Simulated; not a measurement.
# Ti3WC4: further runs on a relaxed guess, part 2 of 4

This session takes a relaxed cell of Ti3WC4 and sets out to compute bands, density of states and charges, tighten the relaxation, compute its phonons and get its elastic tensor.

DFT PBE, scalar-relativistic, plane waves, PAW.

### 3 Relaxing to 0.001 eV/Å, on the response runs' mesh and smearing

Input file input.yaml:

```yaml
crystal:
  lattice:
    - [-2.1646637795, 2.1646637795, 4.3373513726]
    - [2.1646637795, -2.1646637795, 4.3373513726]
    - [2.1646637795, 2.1646637795, -4.3373513726]
  atoms:
    - { symbol: Ti, position: [0.75, 0.25, 0.5] }
    - { symbol: Ti, position: [0.25, 0.75, 0.5] }
    - { symbol: Ti, position: [0.0, 0.0, 0.0] }
    - { symbol: W, position: [0.5, 0.5, 0.0] }
    - { symbol: C, position: [0.5, 0.0, 0.5] }
    - { symbol: C, position: [0.0, 0.5, 0.5] }
    - { symbol: C, position: [0.2487010938, 0.2487010938, 0.0] }
    - { symbol: C, position: [0.7512989062, 0.7512989062, 0.0] }
basis:
  ecutwfc: 420
kpoints:
  mp_grid: { grid: [12, 12, 12] }
hamiltonian:
  xc: pbe
scf:
  occupations: { method: fermi_dirac, width: 0.15 }
output:
  forces: true
  stress: true
  eigenvalues: true
relax:
  adjacent_minimum: "off"
  f_tol: 0.001
  max_steps: 60
  cell: { stress_tol: 0.01 }
```

On the command line:

```bash
$ dft run input.yaml --threads 1 --pin off --max-ram 2560MiB --backend cpu --events-out ev --progress --plain --runs-dir out
```

The program printed:

```text
Warning: RAYON_NUM_THREADS=1 ignored (pool sized by the plan → 1); use --threads N
band count auto-derived: 42 (N_el = 66.0; filled up to band 33; 41 by the electrons, moments and atoms)
Engine: dft, x86_64-unknown-linux-gnu
Pseudopotentials: kind: paw
Pseudopotential: Ti, paw, valence charge 12, recommended cutoff 420 eV (normal), Ti.paw
Pseudopotential: W, paw, valence charge 14, recommended cutoff 420 eV (normal), W.paw
Pseudopotential: C, paw, valence charge 4, recommended cutoff 420 eV (normal), C.paw
Functional definition: PBE
  parameter kappa = 0.804
  parameter beta = 0.06672455060314922
  exchange = pbe_x(kappa = kappa, mu = beta*pi^2/3)
  correlation = pbe_c(beta = beta)
Crystal: 8 atoms, lattice volume = 81.295 Å³
Basis set: ecut = 420 eV, 1591 PW (Γ), exchange–correlation on 72×72×72 points (8 copies of the dense FFT grid, shifted against one another)
Bands: 42, of which v1, the nominal top of the filled ones, is band 33 counted from 1 (32 counted from 0)
Symmetry: 16 space group operations
Space group: I4/mmm (ITA 139), of the structure as read, at distance tolerance 4.3e-5 Å
k-points: 163 of 1728
Non-local potential: Ti, projectors of the file, l = 0: 3, l = 1: 2, l = 2: 3, l = 3: 1
Non-local potential: W, projectors of the file, l = 0: 3, l = 1: 2, l = 2: 2, l = 3: 1
Non-local potential: C, projectors of the file, l = 0: 2, l = 1: 2, l = 2: 1
PAW form: soft (Blöchl's): semilocal exchange-correlation on the pseudo side does not see the compensation charge
PAW one-centre angular grid: Ti, 590 points (default); XC on 64 Gauss nodes
PAW one-centre angular grid: W, 590 points (default); XC on 64 Gauss nodes
PAW one-centre angular grid: C, 110 points (default); XC on 64 Gauss nodes
Initial density: superposition of atomic densities (neutral atoms: chi_scale 0, normalization atom), corrected by the library's trained network
Initial wavefunctions: pseudopotential atomic-orbital guess
Functional: x = pbe(κ = 0.804, μ = 0.2195149727645171), c = pbe(β = 0.06672455060314922)
SCF iter   1: F=—  HF=-18893.123574 eV  |F-HF|=—  |Δ(HF+E_count)|=         —  Δρ=4.50e-3  dr2=3.29e-2  ethr=1.77e-3  ⟨swp⟩=4.0  Hψ=25456  notcnv=0
preconditioner: auto → Kerker (q_TF=auto, 2.635 Å⁻¹)  [metal: Δε(μ)=0.002 eV  Ē_g=7.323 eV  σ=0.150 eV  W_gap=0.00  n_scr=30 (ndim 8)  ℏωp=24.0 eV  f_vac=0.000  D(μ)=2.46/eV (n_scr^D=14)]
SCF iter   2: F=—  HF=-18893.119778 eV  |F-HF|=—  |Δ(HF+E_count)|=   3.80e-3  Δρ=2.40e-3  dr2=1.03e-2  ethr=4.99e-5  ⟨swp⟩=1.0  Hψ=8166  notcnv=0
SCF iter   3: F=—  HF=-18893.118148 eV  |F-HF|=—  |Δ(HF+E_count)|=   1.63e-3  Δρ=4.28e-4  dr2=2.56e-4  ethr=1.56e-5  ⟨swp⟩=2.1  Hψ=8396  notcnv=0
SCF iter   4: F=—  HF=-18893.118097 eV  |F-HF|=—  |Δ(HF+E_count)|=   5.09e-5  Δρ=1.43e-4  dr2=1.67e-5  ethr=3.87e-7  ⟨swp⟩=2.0  Hψ=9030  notcnv=0
SCF iter   5: F=—  HF=-18893.118105 eV  |F-HF|=—  |Δ(HF+E_count)|=   8.29e-6  Δρ=3.21e-5  dr2=6.33e-7  ethr=2.53e-8  ⟨swp⟩=2.3  Hψ=10410  notcnv=0
SCF iter   6: F=-18893.118106 eV  HF=-18893.118106 eV  |F-HF|=2.14e-8  |Δ(HF+E_count)|=   6.53e-8  Δρ=7.47e-6  dr2=4.69e-8  ethr=1.52e-10  ⟨swp⟩=6.5  Hψ=25603  notcnv=0
SCF 1 converged in 6 iterations: F = -18893.118106 eV  dr2 = 4.69e-8
relax step   1: F+E_penalty+E_count = -18893.11810551 eV  Δ(F+E_penalty+E_count) = +0.000e0 eV  max|allowed force component| = 3.072e-2 eV/Å  Δτ_max = 0.0000 Å  P = +0.173 GPa  Ω = 81.295 Å³  (6 SCF iters, dr2 threshold 1.00e-7 eV, accepted)
Crystal: 8 atoms, lattice volume = 81.345 Å³
Initial density: handed on by an earlier stage of this run
Initial wavefunctions: those handed on with the density
iter 1 solved again at ethr=6.93e-8 eV; its pass at ethr=3.10e-3 eV (dr2=4.57e-5 eV) is discarded
SCF iter   1: F=—  HF=-18893.118134 eV  |F-HF|=—  |Δ(HF+E_count)|=         —  Δρ=2.12e-4  dr2=4.68e-5  ethr=6.93e-8  ⟨swp⟩=2.0  Hψ=31532  notcnv=0
preconditioner: auto → Kerker (q_TF=auto, 2.635 Å⁻¹)  [metal: Δε(μ)=0.012 eV  Ē_g=7.322 eV  σ=0.150 eV  W_gap=0.02  n_scr=30 (ndim 8)  ℏωp=24.0 eV  f_vac=0.000  D(μ)=2.48/eV (n_scr^D=14)]
SCF iter   2: F=—  HF=-18893.118140 eV  |F-HF|=—  |Δ(HF+E_count)|=   5.11e-6  Δρ=1.09e-4  dr2=1.30e-5  ethr=6.93e-8  ⟨swp⟩=1.9  Hψ=7546  notcnv=0
SCF iter   3: F=—  HF=-18893.118136 eV  |F-HF|=—  |Δ(HF+E_count)|=   4.05e-6  Δρ=2.16e-5  dr2=5.23e-7  ethr=1.97e-8  ⟨swp⟩=2.0  Hψ=9182  notcnv=0
iter 4 did not close the SCF: its close was put off for the readings that it lacked (scf_convergence_deferred on its scf_iter line)
SCF iter   4: F=-18893.118135 eV  HF=-18893.118135 eV  |F-HF|=7.12e-9  |Δ(HF+E_count)|=   1.34e-7  Δρ=5.94e-6  dr2=2.17e-8  ethr=7.93e-10  ⟨swp⟩=2.0  Hψ=9259  notcnv=0
iter 5 did not close the SCF: its close was put off for the readings that it lacked (scf_convergence_deferred on its scf_iter line)
SCF iter   5: F=-18893.118135 eV  HF=-18893.118135 eV  |F-HF|=5.35e-10  |Δ(HF+E_count)|=   1.97e-9  Δρ=1.29e-6  dr2=1.07e-9  ethr=3.29e-11  ⟨swp⟩=2.6  Hψ=10818  notcnv=0
SCF iter   6: F=-18893.118135 eV  HF=-18893.118135 eV  |F-HF|=2.91e-11  |Δ(HF+E_count)|=  1.49e-10  Δρ=2.71e-7  dr2=6.00e-11  ethr=1.62e-12  ⟨swp⟩=1.1  Hψ=18772  notcnv=0
SCF 2 converged in 6 iterations: F = -18893.118135 eV  dr2 = 6.00e-11
relax step   2: F+E_penalty+E_count = -18893.11813540 eV  Δ(F+E_penalty+E_count) = -2.990e-5 eV  max|allowed force component| = 8.780e-3 eV/Å  Δτ_max = 0.0012 Å  P = +0.007 GPa  Ω = 81.345 Å³  energy of the carried Pulay correction = -9.080e-5 eV  (6 SCF iters, dr2 threshold 2.28e-7 eV, accepted)
Crystal: 8 atoms, lattice volume = 81.344 Å³
iter 1 solved again at ethr=6.64e-9 eV; its pass at ethr=3.10e-3 eV (dr2=4.38e-6 eV) is discarded
SCF iter   1: F=—  HF=-18893.118134 eV  |F-HF|=—  |Δ(HF+E_count)|=         —  Δρ=8.35e-5  dr2=5.02e-6  ethr=6.64e-9  ⟨swp⟩=2.1  Hψ=31527  notcnv=0
preconditioner: auto → Kerker (q_TF=auto, 2.635 Å⁻¹)  [metal: Δε(μ)=0.011 eV  Ē_g=7.323 eV  σ=0.150 eV  W_gap=0.02  n_scr=30 (ndim 8)  ℏωp=24.0 eV  f_vac=0.000  D(μ)=2.48/eV (n_scr^D=14)]
SCF iter   2: F=—  HF=-18893.118147 eV  |F-HF|=—  |Δ(HF+E_count)|=   1.30e-5  Δρ=4.74e-5  dr2=1.77e-6  ethr=6.64e-9  ⟨swp⟩=1.1  Hψ=6875  notcnv=0
SCF iter   3: F=—  HF=-18893.118146 eV  |F-HF|=—  |Δ(HF+E_count)|=   7.02e-7  Δρ=5.90e-6  dr2=2.55e-8  ethr=2.67e-9  ⟨swp⟩=2.0  Hψ=9420  notcnv=0
iter 4 did not close the SCF: its close was put off for the readings that it lacked (scf_convergence_deferred on its scf_iter line)
SCF iter   4: F=-18893.118146 eV  HF=-18893.118146 eV  |F-HF|=2.44e-10  |Δ(HF+E_count)|=   4.02e-9  Δρ=1.48e-6  dr2=1.10e-9  ethr=3.86e-11  ⟨swp⟩=2.0  Hψ=9467  notcnv=0
iter 5 did not close the SCF: its close was put off for the readings that it lacked (scf_convergence_deferred on its scf_iter line)
SCF iter   5: F=-18893.118146 eV  HF=-18893.118146 eV  |F-HF|=3.27e-11  |Δ(HF+E_count)|=  5.82e-11  Δρ=2.57e-7  dr2=4.82e-11  ethr=1.67e-12  ⟨swp⟩=2.3  Hψ=9933  notcnv=0
SCF iter   6: F=-18893.118146 eV  HF=-18893.118146 eV  |F-HF|=1.09e-11  |Δ(HF+E_count)|=  3.64e-12  Δρ=8.14e-8  dr2=4.15e-12  ethr=1.00e-12  ⟨swp⟩=1.3  Hψ=14508  notcnv=0
SCF 3 converged in 6 iterations: F = -18893.118146 eV  dr2 = 4.15e-12
relax step   3: F+E_penalty+E_count = -18893.11814641 eV  Δ(F+E_penalty+E_count) = -1.100e-5 eV  max|allowed force component| = 2.081e-3 eV/Å  Δτ_max = 0.0006 Å  P = +0.014 GPa  Ω = 81.344 Å³  energy of the carried Pulay correction = -9.001e-5 eV  (6 SCF iters, dr2 threshold 1.79e-8 eV, accepted)
Crystal: 8 atoms, lattice volume = 81.348 Å³
iter 1 solved again at ethr=1.38e-9 eV; its pass at ethr=3.10e-3 eV (dr2=9.10e-7 eV) is discarded
SCF iter   1: F=—  HF=-18893.118125 eV  |F-HF|=—  |Δ(HF+E_count)|=         —  Δρ=3.04e-5  dr2=8.99e-7  ethr=1.38e-9  ⟨swp⟩=2.1  Hψ=31507  notcnv=0
SCF iter   2: F=—  HF=-18893.118139 eV  |F-HF|=—  |Δ(HF+E_count)|=   1.40e-5  Δρ=1.57e-5  dr2=2.56e-7  ethr=1.36e-9  ⟨swp⟩=2.1  Hψ=7861  notcnv=0
SCF iter   3: F=—  HF=-18893.118139 eV  |F-HF|=—  |Δ(HF+E_count)|=   8.61e-8  Δρ=3.12e-6  dr2=9.89e-9  ethr=3.89e-10  ⟨swp⟩=2.0  Hψ=9359  notcnv=0
iter 4 did not close the SCF: its close was put off for the readings that it lacked (scf_convergence_deferred on its scf_iter line)
SCF iter   4: F=-18893.118139 eV  HF=-18893.118139 eV  |F-HF|=1.06e-10  |Δ(HF+E_count)|=   2.41e-9  Δρ=9.12e-7  dr2=4.51e-10  ethr=1.50e-11  ⟨swp⟩=2.0  Hψ=9422  notcnv=0
iter 5 did not close the SCF: its close was put off for the readings that it lacked (scf_convergence_deferred on its scf_iter line)
SCF iter   5: F=-18893.118139 eV  HF=-18893.118139 eV  |F-HF|=0.00e0  |Δ(HF+E_count)|=  3.27e-11  Δρ=1.75e-7  dr2=1.98e-11  ethr=1.00e-12  ⟨swp⟩=2.8  Hψ=12010  notcnv=0
SCF iter   6: F=-18893.118139 eV  HF=-18893.118139 eV  |F-HF|=0.00e0  |Δ(HF+E_count)|=  3.64e-12  Δρ=4.24e-8  dr2=1.37e-12  ethr=1.00e-12  ⟨swp⟩=2.0  Hψ=16786  notcnv=0
SCF 4 converged in 6 iterations: F = -18893.118139 eV  dr2 = 1.37e-12
relax step   4: F+E_penalty+E_count = -18893.11813926 eV  Δ(F+E_penalty+E_count) = +7.144e-6 eV  max|allowed force component| = 1.984e-3 eV/Å  Δτ_max = 0.0002 Å  P = -0.002 GPa  Ω = 81.348 Å³  energy of the carried Pulay correction = -9.709e-5 eV  (6 SCF iters, dr2 threshold 5.92e-10 eV, rejected (line search))
iter 1 solved again at ethr=3.99e-10 eV; its pass at ethr=3.10e-3 eV (dr2=2.64e-7 eV) is discarded
SCF iter   1: F=—  HF=-18893.118126 eV  |F-HF|=—  |Δ(HF+E_count)|=         —  Δρ=1.68e-5  dr2=2.67e-7  ethr=3.99e-10  ⟨swp⟩=2.1  Hψ=31522  notcnv=0
SCF iter   2: F=—  HF=-18893.118140 eV  |F-HF|=—  |Δ(HF+E_count)|=   1.42e-5  Δρ=9.61e-6  dr2=9.57e-8  ethr=3.99e-10  ⟨swp⟩=2.4  Hψ=9564  notcnv=0
SCF iter   3: F=—  HF=-18893.118140 eV  |F-HF|=—  |Δ(HF+E_count)|=   3.24e-8  Δρ=1.33e-6  dr2=1.19e-9  ethr=1.45e-10  ⟨swp⟩=2.0  Hψ=9434  notcnv=0
SCF iter   4: F=—  HF=-18893.118140 eV  |F-HF|=—  |Δ(HF+E_count)|=  1.60e-10  Δρ=3.36e-7  dr2=6.21e-11  ethr=1.80e-12  ⟨swp⟩=2.1  Hψ=9539  notcnv=0
SCF iter   5: F=—  HF=-18893.118140 eV  |F-HF|=—  |Δ(HF+E_count)|=  3.64e-12  Δρ=7.75e-8  dr2=4.22e-12  ethr=1.00e-12  ⟨swp⟩=1.0  Hψ=6847  notcnv=0
iter 6 did not close the SCF: its close was put off for the readings that it lacked (scf_convergence_deferred on its scf_iter line)
SCF iter   6: F=-18893.118140 eV  HF=-18893.118140 eV  |F-HF|=3.64e-12  |Δ(HF+E_count)|=  3.64e-12  Δρ=2.22e-8  dr2=3.62e-13  ethr=1.00e-12  ⟨swp⟩=1.0  Hψ=6846  notcnv=0
iter 7 did not close the SCF: its close was put off for the readings that it lacked (scf_convergence_deferred on its scf_iter line)
SCF iter   7: F=-18893.118140 eV  HF=-18893.118140 eV  |F-HF|=0.00e0  |Δ(HF+E_count)|=  3.64e-12  Δρ=8.57e-9  dr2=6.45e-14  ethr=1.00e-12  ⟨swp⟩=1.0  Hψ=6846  notcnv=0
iter 8 did not close the SCF: its close was put off for the readings that it lacked (scf_convergence_deferred on its scf_iter line)
SCF iter   8: F=-18893.118140 eV  HF=-18893.118140 eV  |F-HF|=0.00e0  |Δ(HF+E_count)|=  3.64e-12  Δρ=1.98e-9  dr2=3.34e-15  ethr=1.00e-12  ⟨swp⟩=1.0  Hψ=6846  notcnv=0
iter 9 did not close the SCF: its close was put off for the readings that it lacked (scf_convergence_deferred on its scf_iter line)
SCF iter   9: F=-18893.118140 eV  HF=-18893.118140 eV  |F-HF|=3.64e-12  |Δ(HF+E_count)|=  3.64e-12  Δρ=1.24e-9  dr2=1.55e-15  ethr=1.00e-12  ⟨swp⟩=1.0  Hψ=6846  notcnv=0
SCF iter  10: F=-18893.118140 eV  HF=-18893.118140 eV  |F-HF|=3.64e-12  |Δ(HF+E_count)|=    0.00e0  Δρ=3.64e-10  dr2=1.21e-16  ethr=1.00e-12  ⟨swp⟩=2.1  Hψ=16166  notcnv=0
SCF 5 converged in 10 iterations: F = -18893.118140 eV  dr2 = 1.21e-16
relax step   5: F+E_penalty+E_count = -18893.11813998 eV  Δ(F+E_penalty+E_count) = +6.425e-6 eV  max|allowed force component| = 3.257e-5 eV/Å  Δτ_max = 0.0001 Å  P = -0.000 GPa  Ω = 81.348 Å³  energy of the carried Pulay correction = -9.682e-5 eV  (10 SCF iters, accepted)
Initial wavefunctions: pseudopotential atomic-orbital guess (no wavefunctions were taken with the density)
iter 1 solved again at ethr=1.67e-8 eV; its pass at ethr=3.10e-3 eV (dr2=1.10e-5 eV) is discarded
SCF iter   1: F=—  HF=-18893.118236 eV  |F-HF|=—  |Δ(HF+E_count)|=         —  Δρ=4.15e-6  dr2=2.11e-9  ethr=1.67e-8  ⟨swp⟩=3.8  Hψ=46547  notcnv=0
SCF iter   2: F=—  HF=-18893.118254 eV  |F-HF|=—  |Δ(HF+E_count)|=   1.73e-5  Δρ=2.25e-6  dr2=6.54e-10  ethr=3.20e-12  ⟨swp⟩=3.3  Hψ=15074  notcnv=0
SCF iter   3: F=—  HF=-18893.118254 eV  |F-HF|=—  |Δ(HF+E_count)|=   1.23e-9  Δρ=4.05e-7  dr2=8.23e-11  ethr=1.00e-12  ⟨swp⟩=2.0  Hψ=9784  notcnv=0
SCF iter   4: F=—  HF=-18893.118254 eV  |F-HF|=—  |Δ(HF+E_count)|=  1.46e-11  Δρ=1.49e-7  dr2=7.90e-12  ethr=1.00e-12  ⟨swp⟩=1.0  Hψ=6846  notcnv=0
iter 5 did not close the SCF: its close was put off for the readings that it lacked (scf_convergence_deferred on its scf_iter line)
SCF iter   5: F=-18893.118254 eV  HF=-18893.118254 eV  |F-HF|=0.00e0  |Δ(HF+E_count)|=  7.28e-12  Δρ=4.11e-8  dr2=7.16e-13  ethr=1.00e-12  ⟨swp⟩=1.0  Hψ=6846  notcnv=0
iter 6 did not close the SCF: its close was put off for the readings that it lacked (scf_convergence_deferred on its scf_iter line)
SCF iter   6: F=-18893.118254 eV  HF=-18893.118254 eV  |F-HF|=3.64e-12  |Δ(HF+E_count)|=  7.28e-12  Δρ=9.35e-9  dr2=2.09e-14  ethr=1.00e-12  ⟨swp⟩=1.0  Hψ=6846  notcnv=0
iter 7 did not close the SCF: its close was put off for the readings that it lacked (scf_convergence_deferred on its scf_iter line)
SCF iter   7: F=-18893.118254 eV  HF=-18893.118254 eV  |F-HF|=3.64e-12  |Δ(HF+E_count)|=  3.64e-12  Δρ=3.82e-9  dr2=1.03e-14  ethr=1.00e-12  ⟨swp⟩=1.0  Hψ=6846  notcnv=0
iter 8 did not close the SCF: its close was put off for the readings that it lacked (scf_convergence_deferred on its scf_iter line)
SCF iter   8: F=-18893.118254 eV  HF=-18893.118254 eV  |F-HF|=3.64e-12  |Δ(HF+E_count)|=    0.00e0  Δρ=1.12e-9  dr2=4.63e-16  ethr=1.00e-12  ⟨swp⟩=1.0  Hψ=6846  notcnv=0
SCF iter   9: F=-18893.118254 eV  HF=-18893.118254 eV  |F-HF|=7.28e-12  |Δ(HF+E_count)|=  3.64e-12  Δρ=3.42e-10  dr2=8.10e-17  ethr=1.00e-12  ⟨swp⟩=2.0  Hψ=15835  notcnv=0
SCF 6 converged in 9 iterations: F = -18893.118254 eV  dr2 = 8.10e-17
relax step   6: F+E_penalty+E_count = -18893.11825362 eV  Δ(F+E_penalty+E_count) = -1.136e-4 eV  max|allowed force component| = 3.573e-5 eV/Å  Δτ_max = 0.0000 Å  P = +0.001 GPa  Ω = 81.348 Å³  stress off target by 2.04e-3 GPa  SCF on the basis re-selected at this cell (its energy is not comparable with the rows above)  (9 SCF iters)
basis re-selected at this cell: Δ(F+E_penalty+E_count) = -1.136e-4 eV, ΔP = +0.001 GPa vs the last step (what re-selecting the basis moved, of the pressure what is left beyond the Pulay correction that the steps carried, after the strain that the cell walked since its last selection, with what the two solves' SCF thresholds leave and, on support functions, any second-order correction that the steps lacked; it is no measure of the basis error at this ecutwfc). This SCF's stress stands 2.04e-3 GPa from its target on what of the cell is left free (relax.cell.stress_tol is 1.00e-2 GPa) and its largest allowed force component is 3.57e-5 eV/Å (relax.f_tol is 1.00e-3 eV/Å): within both
SCF converged after 9 iterations
Free energy (F): -18893.118254 eV
Harris-Foulkes:  -18893.118254 eV  (|F-HF|=7.28e-12)
Internal energy: -18892.935908 eV  (E = F + TS)
E sigma→0 (E₀):  -18893.027081 eV
Entropy (-TS):   -0.182346 eV (-22.793 meV/atom)
Fermi energy:    16.948080 eV
--- Per-component energies (eV) ---
  E_band       = -391.914582
  E_kinetic    = 1629.154067
  E_local      = -2972.906670  (includes V_loc(G=0)·N_el)
  E_nonlocal   = 121.855416
  E_hartree    = 1169.970501
  E_xc         = -758.672824
  E_vxc        = -852.587224  (∫ρ·V_xc dr)
  E_paw        = -12097.252951  (= ΣΔE_a)
  E_vpaw       = -657.371553  (= ΣTr[D̂ρ^β])
  E_aug_tail   = 0.000382  (compensation charges beyond the density's cutoff)
  E_ewald      = -5985.083828
  E_smearing   = -0.182346  (= −TS)
  E_closure    = 0.000000  (closes the sum)
  Σ components = -18893.118254   (vs F -18893.118254, Δ=0.00e0)
--- Forces (eV/Å), atoms counted from 1 ---
  atom   1  Ti    -0.00000000     0.00000000     0.00000000
  atom   2  Ti     0.00000000     0.00000000     0.00000000
  atom   3  Ti    -0.00000000     0.00000000     0.00000000
  atom   4  W      0.00000000     0.00000000    -0.00000000
  atom   5  C      0.00000000     0.00000000     0.00000000
  atom   6  C      0.00000000     0.00000000     0.00000000
  atom   7  C      0.00000000    -0.00000000    -0.00003573
  atom   8  C     -0.00000000     0.00000000     0.00003573
  max |Σ_I F_I| component: 3.47e-18 eV/Å
--- Stress (GPa, compression-positive) ---
        0.002036       0.000000       0.000000
        0.000000       0.002036       0.000000
        0.000000       0.000000      -0.001570
  P = ⅓ Tr σ = 0.0008 GPa (0.008 kbar)
--- Band table (eV; the first three rows and the last of 163) ---
  k-point 0: bands = ["-57.9436", "-40.1510", "-40.0475", "-40.0115", "-22.2236", "-22.2236", "-22.1847", "-16.5656", "-16.4788", "-16.4788", "-16.4468", "-16.4468", "-16.3634", "-16.2545", "-16.2087", "-16.2087", "3.2844", "5.5973", "5.8168", "6.7579", "12.5306", "12.5306", "12.6787", "12.7151", "12.8931", "12.8931", "13.3250", "13.6983", "15.9935", "15.9935", "16.5127", "16.5127", "16.6635", "17.6696", "17.6970", "17.6970", "17.7547", "17.8298", "18.9553", "18.9553", "18.9760", "18.9760"]
  k-point 1: bands = ["-57.9436", "-40.1500", "-40.0468", "-40.0131", "-22.2241", "-22.2233", "-22.1846", "-16.5676", "-16.4895", "-16.4805", "-16.4452", "-16.4297", "-16.3534", "-16.2555", "-16.2277", "-16.2070", "3.3989", "5.6742", "5.8834", "6.7959", "12.1338", "12.2149", "12.5003", "12.7399", "12.8645", "13.0796", "13.5196", "13.5661", "15.5235", "16.0839", "16.1321", "16.2342", "16.5429", "16.5542", "17.3840", "17.9910", "18.5720", "18.8588", "18.8750", "18.8966", "18.9235", "19.1190"]
  k-point 2: bands = ["-57.9436", "-40.1474", "-40.0449", "-40.0176", "-22.2258", "-22.2229", "-22.1843", "-16.5739", "-16.5128", "-16.4839", "-16.4390", "-16.3829", "-16.3316", "-16.2791", "-16.2592", "-16.2024", "3.7317", "5.8895", "6.0724", "6.9008", "11.4746", "11.4790", "12.4519", "12.7508", "12.8760", "12.8852", "13.0836", "13.7513", "14.6750", "15.1878", "15.4541", "15.5747", "16.5112", "16.6954", "17.6666", "18.4845", "18.8240", "18.8273", "18.8333", "18.8522", "19.3247", "19.7061"]
  k-point 162: bands = ["-57.9436", "-40.1377", "-40.0611", "-40.0116", "-22.2245", "-22.2245", "-22.1804", "-16.5472", "-16.5472", "-16.4223", "-16.4189", "-16.3598", "-16.3598", "-16.3547", "-16.2247", "-16.2247", "4.4652", "5.2806", "5.3449", "5.8489", "11.9962", "12.6341", "12.6857", "12.6857", "13.6674", "13.6674", "14.2723", "15.5609", "15.5609", "15.6227", "15.6227", "15.7469", "15.8683", "16.0273", "16.0273", "16.1731", "18.0864", "18.6131", "18.9681", "19.0439", "19.8693", "19.9015"]
--- Relaxed structure (5 steps of the walk, 4 accepted, 1 SCFs on fresh bases) ---
  F+E_penalty+E_count = -18893.11825362 eV   max|allowed force component| = 3.573e-5 eV/Å   (the final SCF, on the basis selected at the relaxed cell)
  cell:  # Å, volume = 81.3481 Å³
    - [-2.165688193837897, 2.165688193837897, 4.336062585915501]
    - [2.165688193837897, -2.165688193837897, 4.336062585915501]
    - [2.165688193837897, 2.165688193837897, -4.336062585915501]
  atoms:
    - { symbol: Ti, position: [0.7500000000000001, 0.24999999999999994, 0.5000000000000001] }
    - { symbol: Ti, position: [0.24999999999999994, 0.7500000000000001, 0.5000000000000001] }
    - { symbol: Ti, position: [2.734032879252695e-21, 2.734032879252694e-21, 3.6112016595823546e-37] }
    - { symbol: W, position: [0.5, 0.5, -9.209785166491873e-37] }
    - { symbol: C, position: [0.5, 2.7340328792526873e-21, 0.5] }
    - { symbol: C, position: [2.734032879252689e-21, 0.5, 0.5] }
    - { symbol: C, position: [0.2488976445470087, 0.2488976445470087, -8.322941395870385e-37] }
    - { symbol: C, position: [0.7511023554529912, 0.7511023554529912, -3.268700322863606e-36] }
```

It took 5 min on 1 thread of AMD EPYC (Zen 3), shared host; peak memory 0.72 GiB.

Step by step:

```
step  energy from step 1 (eV/cell)  largest force component (eV/Å)  pressure (GPa)  volume (Å³)
   1                        0.0000                          0.0307            0.17        81.30
   2                        0.0000                          0.0088            0.01        81.34
   3                        0.0000                          0.0021            0.01        81.34
   4                        0.0000                          0.0020            0.00        81.35
   5                        0.0000                          0.0000            0.00        81.35
   6                       -0.0001                          0.0000            0.00        81.35
```

Step 1 is the start. Step 6 repeats the geometry before it on a plane-wave basis chosen anew for that cell, so its energy need not be comparable with the rows above. Step 4 was tried and not accepted.

Lengths and angles in the start's conventional setting:

|  | before | after | change |
| --- | --- | --- | --- |
| a (Å) | 4.329 | 4.331 | 0.0 % |
| b (Å) | 4.329 | 4.331 | 0.0 % |
| c (Å) | 8.675 | 8.672 | 0.0 % |
| volume (Å³/atom) | 10.16 | 10.17 | +0.1 % |
| shortest distance (Å) | 2.157 | 2.158 | 0.0 % |
| space group (0.01 Å) | I4/mmm | I4/mmm | same |

The run keeps the 16 symmetry operations of the start, so it could not have lowered the symmetry.

(Continued in part 3 of 4.)
